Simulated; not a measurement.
# Molecular dynamics of RbLiMoO₄

input.yaml

```yaml
accuracy: low
crystal:
  lattice:
    - [5.070648, -2.958148, 0.0]
    - [5.070648, 2.958148, 0.0]
    - [-3.700027, 0.0, 9.760211]
  atoms:
    - { symbol: Rb, position: [0.028958, 0.476277, 0.502289] }
    - { symbol: Rb, position: [0.476277, 0.028958, 0.002289] }
    - { symbol: Li, position: [0.132321, 0.616753, 0.872403] }
    - { symbol: Li, position: [0.616753, 0.132321, 0.372403] }
    - { symbol: Mo, position: [0.251327, 0.747685, 0.248112] }
    - { symbol: Mo, position: [0.747685, 0.251327, 0.748112] }
    - { symbol: O, position: [0.997286, 0.916151, 0.777067] }
    - { symbol: O, position: [0.274846, 0.702772, 0.070163] }
    - { symbol: O, position: [0.429403, 0.317619, 0.781543] }
    - { symbol: O, position: [0.317619, 0.429403, 0.281543] }
    - { symbol: O, position: [0.702772, 0.274846, 0.570163] }
    - { symbol: O, position: [0.495646, 0.862755, 0.363422] }
    - { symbol: O, position: [0.862755, 0.495646, 0.863422] }
    - { symbol: O, position: [0.916151, 0.997286, 0.277067] }
basis:
  ecutwfc: 420.0
kpoints:
  mp_grid: { grid: [2, 2, 1] }
hamiltonian:
  xc: pbe
scf:
  occupations: { method: fermi_dirac, width: 0.05 }
  lower_state_search: "off"
md:
  timestep: 1
  n_steps: 280
  ensemble: nvt_nose_hoover
  temperature: 1500.0
  initial_velocities: maxwell_boltzmann
  seed: 986064
  nose_hoover: { tau: 200.0, chain_length: 1 }
```

Run as:

```bash
$ dft run input.yaml --threads 1 --pin off --max-ram 3072MiB --backend cpu --events-out ev --progress --plain --runs-dir out
```

It starts from an unrelaxed structure (largest force component 1.83 eV/Å).

Output, in part (step lines):

```
md step     0: t =     0.00 fs  T =  1500.0 K  F+E_penalty+E_count = -21406.00738732 eV  E_kin = 2.520570 eV  conserved = -21403.48681734 eV  (10 SCF iters)
md step     1: t =     1.00 fs  T =  1500.0 K  F+E_penalty+E_count = -21406.00744330 eV  E_kin = 2.520602 eV  conserved = -21403.48684080 eV  (9 SCF iters)
md step     2: t =     2.00 fs  T =  1497.7 K  F+E_penalty+E_count = -21406.00363329 eV  E_kin = 2.516709 eV  conserved = -21403.48692425 eV  (9 SCF iters)
md step     3: t =     3.00 fs  T =  1492.3 K  F+E_penalty+E_count = -21405.99465490 eV  E_kin = 2.507603 eV  conserved = -21403.48705190 eV  (9 SCF iters)
md step     4: t =     4.00 fs  T =  1482.6 K  F+E_penalty+E_count = -21405.97859631 eV  E_kin = 2.491401 eV  conserved = -21403.48719605 eV  (9 SCF iters)
md step     5: t =     5.00 fs  T =  1467.5 K  F+E_penalty+E_count = -21405.95335152 eV  E_kin = 2.466032 eV  conserved = -21403.48732289 eV  (4 SCF iters)
md step     6: t =     6.00 fs  T =  1446.0 K  F+E_penalty+E_count = -21405.91713921 eV  E_kin = 2.429750 eV  conserved = -21403.48739757 eV  (4 SCF iters)
md step     7: t =     7.00 fs  T =  1417.3 K  F+E_penalty+E_count = -21405.86904460 eV  E_kin = 2.381675 eV  conserved = -21403.48738814 eV  (4 SCF iters)
[... lines left out ...]
md step   279: t =   279.00 fs  T =  1202.4 K  F+E_penalty+E_count = -21404.28526481 eV  E_kin = 2.020473 eV  conserved = -21403.48616497 eV  (4 SCF iters)
md step   280: t =   280.00 fs  T =  1188.4 K  F+E_penalty+E_count = -21404.25446786 eV  E_kin = 1.996959 eV  conserved = -21403.48615345 eV  (9 SCF iters)
```

The steps, from the saved trajectory:

```tsv
time (fs)	T (K)	potential energy less start (eV)	conserved less start (meV/atom)
0.0	1500	0.000	0.00
9.0	1341	0.267	-0.02
18.0	1110	0.657	0.02
27.0	980	0.878	0.03
36.0	986	0.872	0.04
45.0	1258	0.422	-0.07
54.0	1078	0.736	0.05
63.0	949	0.962	-0.05
72.0	526	1.684	0.09
81.0	722	1.362	-0.07
90.0	564	1.646	0.13
99.0	909	1.078	-0.13
108.0	751	1.371	0.03
117.0	747	1.399	0.02
126.0	770	1.388	0.03
135.0	913	1.178	-0.01
144.0	992	1.085	0.04
153.0	1095	0.954	0.04
162.0	1215	0.805	0.03
171.0	1232	0.833	-0.03
180.0	1070	1.160	0.07
189.0	1158	1.065	0.05
198.0	1208	1.043	0.09
207.0	1598	0.455	-0.09
216.0	1368	0.925	0.17
225.0	1503	0.768	-0.01
234.0	1326	1.142	0.12
243.0	1366	1.144	0.09
252.0	1508	0.983	0.04
261.0	1489	1.095	0.07
270.0	1365	1.380	0.08
279.0	1202	1.722	0.05
```

All steps were run. The conserved energy stayed within 0.18 meV per atom of its start (net change 0.047 meV per atom), so the integration is sound. The mean temperature of the second half is 14 % below the set value. A run of 0.28 ps of so small a system gives no equilibrium averages. Limits of this set-up: coarse k mesh, low accuracy level.

Mean squared displacements from the first frame to the last, about the centre of mass: Rb 0.49 Å², Li 0.37 Å², Mo 0.23 Å², O 0.91 Å².

Last frame:

```xyz
14
Lattice="5.0706 -2.9581 0.0000 5.0706 2.9581 0.0000 -3.7000 0.0000 9.7602" Properties=species:S:1:pos:R:3
Rb 0.390 1.407 4.302
Rb 3.025 -1.756 0.350
Li 0.945 1.982 8.502
Li 1.986 -1.764 3.636
Mo 3.937 1.266 2.175
Mo 2.469 -1.101 7.681
O 6.254 0.952 8.669
O 4.178 1.348 0.401
O 2.093 0.586 7.625
O 2.895 -0.115 2.699
O 2.385 -1.520 6.017
O 5.312 1.250 3.233
O 4.060 -1.439 8.184
O 8.165 -0.283 2.730
```

Run time: 14 min on 1 thread of Arm Neoverse V1, on a shared host, peak memory 0.61 GiB.
